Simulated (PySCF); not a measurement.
**GaICl2 (SMILES [Cl][Ga]([Cl])[I]) at B3LYP/STO-3G**

What is the vertical ionisation energy of GaICl2 at B3LYP/STO-3G? Input form: a Python script.

The calculation is run with PySCF 2.14.0.

### 1 The molecule

The species is GaICl2 (4 atoms), meant as a singlet with charge 0. As SMILES, `[Cl][Ga]([Cl])[I]`. The shape is that of a PBE0-D4/def2-TZVP optimisation.

Bond lengths: Cl1–Ga2 2.120 Å, Ga2–Cl3 2.120 Å, Ga2–I4 2.450 Å. Angles: Cl1–Ga2–Cl3 118.1°, Cl1–Ga2–I4 121.0°, Cl3–Ga2–I4 121.0°.

### 2 The energy at B3LYP/STO-3G

calc.py

```python
from pyscf import gto, dft

system = gto.M(
    atom='''
Cl       1.465100       0.324600       1.551500
Ga       0.045900      -0.065400       0.026000
Cl      -0.333200      -2.085900      -0.490900
I       -1.122400       1.766200      -1.106900
''',
    basis='sto-3g',
    verbose=4,
    max_memory=1860,
)

ks = dft.RKS(system, xc='b3lyp')
ks.grids.level = 4
ks.conv_tol = 1e-10
ks.kernel()
if not ks.converged:
    ks = ks.newton().run(ks.mo_coeff, ks.mo_occ)

etot = ks.e_tot
print(f'total energy: {etot:.8f} hartree')
```

The run is started by

```sh
OMP_NUM_THREADS=1 python calc.py
```

Standard output:

```text
PySCF version 2.14.0

[INPUT] num. atoms = 4
[INPUT] num. electrons = 118
[INPUT] charge = 0
[INPUT] spin (= nelec alpha-beta = 2S) = 0
[INPUT] symmetry False subgroup None
[INPUT] Mole.unit = angstrom
[INPUT] Symbol           X                Y                Z      unit          X                Y                Z       unit  Magmom
[INPUT]  1 Cl     1.465100000000   0.324600000000   1.551500000000 AA    2.768637745100   0.613405100034   2.931910082263 Bohr   0.0
[INPUT]  2 Ga     0.045900000000  -0.065400000000   0.026000000000 AA    0.086738429118  -0.123588088547   0.049132879239 Bohr   0.0
[INPUT]  3 Cl    -0.333200000000  -2.085900000000  -0.490900000000 AA   -0.629656744705  -3.941779723230  -0.927666554549 Bohr   0.0
[INPUT]  4 I     -1.122400000000   1.766200000000  -1.106900000000 AA   -2.121028602212   3.337634281207  -2.091737847281 Bohr   0.0

nuclear repulsion = 899.633261220203
number of shells = 29
number of NR pGTOs = 189
number of NR cGTOs = 63
basis = sto-3g
ecp = {}

******** <class 'pyscf.dft.rks.RKS'> ********
method = RKS
initial guess = minao
damping factor = 0
level_shift factor = 0
DIIS = <class 'pyscf.scf.diis.CDIIS'>
diis_start_cycle = 1
diis_space = 8
diis_damp = 0
SCF conv_tol = 1e-10
SCF conv_tol_grad = None
SCF max_cycles = 50
direct_scf = True
direct_scf_tol = 1e-13
XC library pyscf.dft.libxc version 7.0.0
    S. Lehtola, C. Steigemann, M. J.T. Oliveira, and M. A.L. Marques.,  SoftwareX 7, 1–5 (2018)
XC functionals = b3lyp
    P. J. Stephens, F. J. Devlin, C. F. Chabalowski, and M. J. Frisch.,  J. Phys. Chem. 98, 11623 (1994)
radial grids:
    Treutler-Ahlrichs [JCP 102, 346 (1995); DOI:10.1063/1.469408] (M4) radial grids

becke partition: Becke, JCP 88, 2547 (1988); DOI:10.1063/1.454033
pruning grids: <function nwchem_prune>
grids dens level: 4
symmetrized grids: False
atomic radii adjust function: <function treutler_atomic_radii_adjust>
small_rho_cutoff = 0
Set gradient conv threshold to 1e-05
Initial guess from minao.
tot grids = 119352
init E= -9641.42914335897
  HOMO = -0.694575152186085  LUMO = -0.498023468214561  gap/eV = 5.34844
cycle= 1 E= -9665.47311749381  delta_E=  -24  |g|= 0.377  |ddm|=  2.8

WARN: HOMO 0.162700201159071 == LUMO 0.163531146259559

cycle= 2 E= -9655.28324157509  delta_E= 10.2  |g|= 6.49  |ddm|= 7.34
  HOMO = -0.0126959671111392  LUMO = -0.0102641893435555  gap/eV = 0.06617
cycle= 3 E= -9662.11998875197  delta_E= -6.84  |g|= 3.36  |ddm|= 3.89
  HOMO = -0.0577074223760493  LUMO = -0.0332136422760386  gap/eV = 0.66651
cycle= 4 E= -9665.51808719279  delta_E= -3.4  |g|= 0.448  |ddm|= 3.68
  HOMO = -0.0921190955953222  LUMO = -0.0225661003755057  gap/eV = 1.89263
cycle= 5 E= -9665.55862202469  delta_E= -0.0405  |g|= 0.312  |ddm|= 0.667
  HOMO = -0.108868989025436  LUMO = -0.0257731967450549  gap/eV = 2.26115
cycle= 6 E= -9665.57613475163  delta_E= -0.0175  |g|= 0.209  |ddm|= 0.215
  HOMO = -0.14384979391935  LUMO = -0.0281207296497398  gap/eV = 3.14915
cycle= 7 E= -9665.59181591867  delta_E= -0.0157  |g|= 0.0188  |ddm|= 0.532
  HOMO = -0.138535911066488  LUMO = -0.0281650696502883  gap/eV = 3.00334
cycle= 8 E= -9665.59196520947  delta_E= -0.000149  |g|= 0.00259  |ddm|= 0.0569
  HOMO = -0.138912431300237  LUMO = -0.0282467548369952  gap/eV = 3.01137
cycle= 9 E= -9665.59197322149  delta_E= -8.01e-06  |g|= 0.000697  |ddm|= 0.0203
  HOMO = -0.138655515692427  LUMO = -0.0281588301501573  gap/eV = 3.00677
cycle= 10 E= -9665.5919736283  delta_E= -4.07e-07  |g|= 0.000859  |ddm|= 0.00734
  HOMO = -0.138819355218492  LUMO = -0.0282007811473241  gap/eV = 3.01008
cycle= 11 E= -9665.5919739165  delta_E= -2.88e-07  |g|= 6.95e-05  |ddm|= 0.0019
  HOMO = -0.138839530299738  LUMO = -0.0282036228796868  gap/eV = 3.01056
cycle= 12 E= -9665.59197391832  delta_E= -1.82e-09  |g|= 2.47e-05  |ddm|= 0.000238
  HOMO = -0.13883377010609  LUMO = -0.0282029484700763  gap/eV = 3.01042
cycle= 13 E= -9665.59197391861  delta_E= -2.89e-10  |g|= 1.65e-06  |ddm|= 6.76e-05
  HOMO = -0.138834192585801  LUMO = -0.0282029882808588  gap/eV = 3.01043
cycle= 14 E= -9665.59197391858  delta_E= 2.91e-11  |g|= 2.59e-07  |ddm|= 5.01e-06
  HOMO = -0.138833977587879  LUMO = -0.0282029529405364  gap/eV = 3.01042
Extra cycle  E= -9665.59197391855  delta_E= 3.27e-11  |g|= 8.23e-07  |ddm|= 2.48e-06
converged SCF energy = -9665.59197391855
total energy: -9665.59197392 hartree
```

Run time: 5.4 s. Hardware: 1 thread of Arm Neoverse V1, shared host; peak memory 0.32 GiB.

### 3 The doublet cation

run.py

```python
from pyscf import gto, dft

system = gto.M(
    atom='''
Cl     2.768638     0.613405     2.931910
Ga     0.086738    -0.123588     0.049133
Cl    -0.629657    -3.941780    -0.927667
I     -2.121029     3.337634    -2.091738
''',
    max_memory=1860,
    verbose=3,
    basis='sto-3g',
    charge=1,
    unit='bohr',
    spin=1,
)

mf = dft.UKS(system)
mf.xc = 'b3lyp'
mf.grids.level = 4
mf.conv_tol = 1e-10
mf.kernel()
if not mf.converged:
    mf = mf.newton().run(mf.mo_coeff, mf.mo_occ)

e_final = mf.e_tot
print('E = %.10f Eh' % e_final)
```

The run is started by

```sh
OMP_NUM_THREADS=1 python run.py
```

Standard output:

```text
WARN: HOMO -0.69457514386375 >= LUMO -0.694575143863762

converged SCF energy = -9665.33474780109  <S^2> = 0.75302509  2S+1 = 2.0030228
E = -9665.3347478011 Eh
```

Wall time 11 s (1 thread of Arm Neoverse V1, shared host); peak memory 0.33 GiB.

### 4 What came out

Level: B3LYP/STO-3G.

| quantity | value |
| --- | --- |
| singlet GaICl2: total energy | -9665.59197 Eh |
| singlet GaICl2: dipole moment | 1.34 D |
| singlet GaICl2: HOMO energy | -3.78 eV |
| singlet GaICl2: LUMO energy | -0.77 eV |
| singlet GaICl2: HOMO–LUMO gap | 3.01 eV |
| doublet cation: total energy | -9665.33475 Eh |
| doublet cation: HOMO energy (highest over α and β) | -12.75 eV |
| doublet cation: LUMO energy (lowest over α and β) | -10.55 eV |
| doublet cation: ⟨S²⟩ | 0.753 |
| vertical ionisation energy (to the doublet cation) | 6.999 eV |

**Reading.** Removing an electron at fixed nuclei costs 7.00 eV (161 kcal/mol). −ε(HOMO) before ionisation, 3.78 eV, is 3.22 eV below this ionisation energy. In a minimal basis such a difference can be off by several eV, whatever the method. Mulliken charges (singlet GaICl2) run from -0.24 on Cl1 to +0.43 on Ga2; they depend strongly on the basis. Relativity is left out (singlet GaICl2) although the molecule holds a heavy atom. Relativity is left out (doublet cation) although the molecule holds a heavy atom.
